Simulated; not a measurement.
# TiHF3: one molecule under many settings

Aim: run TiHF3 under a spread of inputs, and see what each costs and gives.

Method: the settings change from run to run; program: unnamed code, Gaussian basis.

## Step 1: The relaxed structure

The structure was relaxed beforehand with PBE-D4 in a triple-zeta def2 set.

5 atoms, charge 0, spin multiplicity 1.

Atoms are counted from 1 here; the program's logs count them from 0.

Bond lengths: Ti1–H2 1.694 Å, Ti1–F3 1.757 Å, Ti1–F4 1.757 Å, Ti1–F5 1.757 Å. Angles: H2–Ti1–F3 105.5°, H2–Ti1–F4 105.5°, H2–Ti1–F5 105.5°, F3–Ti1–F4 113.2°, F3–Ti1–F5 113.2°, F4–Ti1–F5 113.2°.

## Step 2: BHLYP/STO-3G

Input file in.yaml:

```yaml
crystal:
  periodic: [false, false, false]
  atoms:
    - {symbol: Ti, position_ang: [-0.000331, 0.000553, -0.057890]}
    - {symbol: H, position_ang: [0.009003, -0.015574, 1.636291]}
    - {symbol: F, position_ang: [1.690206, 0.009120, -0.535374]}
    - {symbol: F, position_ang: [-0.852944, 1.469182, -0.507518]}
    - {symbol: F, position_ang: [-0.845934, -1.463280, -0.535510]}
basis:
  gaussian: {orbitals: STO-3G}
hamiltonian: {xc: {name: BHLYP}}
scf: {omitted_lower_state_checks: [starts]}
output: {forces: true}
```

Run with:

```
$ dft run in.yaml --threads 4 --pin off --events-out ev --progress --plain --max-ram 3916MiB
```

The program printed:

```text
Functional definition: BHLYP
  name "BHLYP"
  cite "Becke, J. Chem. Phys. 98, 1372 (1993) doi:10.1063/1.464304"
  cite "Becke, Phys. Rev. A 38, 3098 (1988) doi:10.1103/PhysRevA.38.3098"
  cite "Lee, Yang & Parr, Phys. Rev. B 37, 785 (1988) doi:10.1103/PhysRevB.37.785"
  parameter a = 0.5
  exchange = (1 - a)*b88_x + a*exact_x
  correlation = lyp_c
these checks for a lower state are left out or cut short: starts
472 factors; integrals over basis functions are off by at most 2.7e-4 eV
mean field evaluation 1: about -30928.7593 eV, gradient 3.4e1 eV
mean field evaluation 2: about -30923.1290 eV, gradient 6.4e1 eV
mean field evaluation 4: about -30932.7367 eV, gradient 2.0e-1 eV
mean field evaluation 8: about -30932.7346 eV, gradient 7.4e-3 eV
mean field -30932.73458999 eV, -1136.7570292217 hartree, gradient 2.3e-5 eV, S^2 0.000000; 0 other end points of the search recorded, 0 dependent functions left out
the calculation of the forces begins
reference -30932.73469113 eV, -1136.7570329384 hartree; 25, 25 occupied and 9, 9 virtual orbitals, 472 factors
Total energy: -30932.73469113 eV, -1136.7570329384 hartree
Atom 0 at    -0.000331     0.000553    -0.057890 Å, force    -0.006141     0.010973    -1.145713 eV/Å
Atom 1 at     0.009003    -0.015574     1.636291 Å, force    -0.003289     0.005495    -0.581231 eV/Å
Atom 2 at     1.690206     0.009120    -0.535374 Å, force    -2.827785    -0.012308     0.591042 eV/Å
Atom 3 at    -0.852944     1.469182    -0.507518 Å, force     1.424518    -2.453662     0.544534 eV/Å
Atom 4 at    -0.845934    -1.463280    -0.535510 Å, force     1.412698     2.449502     0.591368 eV/Å
Dipole moment:    -0.001337     0.002286    -0.239928 e Å
Checks for a lower state left out: starts
```

Wall time 0.4 s (4 threads of Intel Xeon at 2.60GHz, shared host).

Largest force 2.889 eV/Å, dipole 1.15 D.

## Step 3: wB97M-V/6-31G*

Changes to in.yaml since step 2:

```diff
@@ -9,5 +9,3 @@
 basis:
-  gaussian: {orbitals: STO-3G}
-hamiltonian: {xc: {name: BHLYP}}
-scf: {omitted_lower_state_checks: [starts]}
-output: {forces: true}
+  gaussian: {orbitals: "6-31G*"}
+hamiltonian: {xc: {name: wB97M-V}}
```

Launched as before.

The program printed, shortened:

```text
Functional definition: wB97M-V
  name "wB97M-V"
  cite "Mardirossian & Head-Gordon, J. Chem. Phys. 144, 214110 (2016) doi:10.1063/1.4952647"
  cite "Becke, J. Chem. Phys. 107, 8554 (1997) doi:10.1063/1.475007"
  cite "Vydrov & Van Voorhis, J. Chem. Phys. 133, 244103 (2010) doi:10.1063/1.3521275"
  # Of w^i u^j: cxij and so on, Table III.
[...]
  gx(w, u) = 1 - cx + cx01*u + cx10*w
  gss(w, u) = css00 + css04*u^4 + css10*w + css20*w^2 + css43*w^4*u^3
  gos(w, u) = cos00 + cos10*w + (cos20 + cos21*u)*w^2 + (cos60 + cos61*u)*w^6
[...]
      + integral(e_c_pw_mod_opposite_spin*gos(b97_w_opposite, b97_u_opposite)) + vv10(b, c)
781 factors; integrals over basis functions are off by at most 9.0e-4 eV
133 factors; integrals over basis functions are off by at most 1.5e-4 eV
[...]
mean field -31281.82026617 eV, -1149.5856912026 hartree, gradient 1.6e-5 eV, S^2 0.000000; 0 other end points of the search recorded, 0 dependent functions left out
reference -31281.82035742 eV, -1149.5856945557 hartree; 25, 25 occupied and 58, 58 virtual orbitals, 781 factors
Total energy: -31281.82035742 eV, -1149.5856945557 hartree
```

Wall time 2.7 s (4 threads of Intel Xeon at 2.60GHz, shared host).

## Step 4: LC-wPBE/def2-SVP

Options: atoms shaken by 0.08 Å, the search for lower states set to full.

Input file in.yaml:

```yaml
crystal:
  periodic: [false, false, false]
  atoms:
    - {symbol: Ti, position_ang: [0.168357, -0.013726, 0.107888]}
    - {symbol: H, position_ang: [0.032375, -0.023245, 1.564937]}
    - {symbol: F, position_ang: [1.763411, -0.007832, -0.470082]}
    - {symbol: F, position_ang: [-0.858986, 1.490127, -0.461918]}
    - {symbol: F, position_ang: [-0.710296, -1.428595, -0.473674]}
basis:
  gaussian: {orbitals: def2-SVP}
hamiltonian: {xc: {name: LC-wPBE}}
scf: {lower_state_search: full}
output: {forces: true}
```

Launched as before.

The program printed, shortened:

```text
Functional definition: LC-wPBE
  name "LC-wPBE"
  cite "Vydrov & Scuseria, J. Chem. Phys. 125, 234109 (2006) doi:10.1063/1.2409292"
  cite "Heyd & Scuseria, J. Chem. Phys. 120, 7274 (2004) doi:10.1063/1.1668634"
  cite "Ernzerhof & Perdew, J. Chem. Phys. 109, 3313 (1998) doi:10.1063/1.476928"
  cite "Perdew, Burke & Ernzerhof, Phys. Rev. Lett. 77, 3865 (1996) doi:10.1103/PhysRevLett.77.3865"
  parent pbe
[...]
882 factors; their error is unknown
202 factors; integrals over basis functions are off by at most 1.2e-5 eV
[...]
mean field -31267.69527500 eV, -1149.0666073513 hartree, gradient 4.2e-5 eV, S^2 0.000000; 3 other end points of the search recorded, 0 dependent functions left out
[...]
reference -31267.69527505 eV, -1149.0666073530 hartree; 25, 25 occupied and 53, 53 virtual orbitals, 882 factors
Total energy: -31267.69527505 eV, -1149.0666073530 hartree
Atom 0 at     0.168357    -0.013726     0.107888 Å, force    -3.972431     1.905182    -5.530810 eV/Å
Atom 1 at     0.032375    -0.023245     1.564937 Å, force     0.029102    -0.100641     3.447420 eV/Å
Atom 2 at     1.763411    -0.007832    -0.470082 Å, force     0.790047     0.003877     0.107456 eV/Å
Atom 3 at    -0.858986     1.490127    -0.461918 Å, force     2.226426    -2.907885     1.266491 eV/Å
Atom 4 at    -0.710296    -1.428595    -0.473674 Å, force     0.926857     1.099466     0.709443 eV/Å
Dipole moment:     0.264851    -0.121982     0.279314 e Å
```

Wall time 1.6 s (4 threads of Intel Xeon at 2.60GHz, shared host).

Largest force 7.071 eV/Å, dipole 1.94 D.

## Step 5: The runs in one table

```
           level  charge  multiplicity  geometry  functions  energy (eV)   time
    BHLYP/STO-3G       0             1   relaxed         34   -30932.735  0.4 s
  wB97M-V/6-31G*       0             1   relaxed         83   -31281.820  2.7 s
LC-wPBE/def2-SVP       0             1    shaken         78   -31267.695  1.6 s
```

## Step 6: Outcome

| quantity | value |
| --- | --- |
| runs | 3 |
| quickest | BHLYP/STO-3G, 0.4 s |
| slowest | wB97M-V/6-31G*, 2.7 s |
| spread of total energies, same state and geometry | 349.1 eV |

What this shows: wB97M-V/6-31G* took 7 times as long as BHLYP/STO-3G. The jobs differ in tasks and options as well as level. The totals spread over 349 eV; they can't be compared across methods or bases. At the PBE-D4/def2-TZVP geometry and in the same state, the sound runs without point charges leave forces up to 2.89 eV/Å (BHLYP/STO-3G), against 7.1 eV/Å where the atoms were moved.
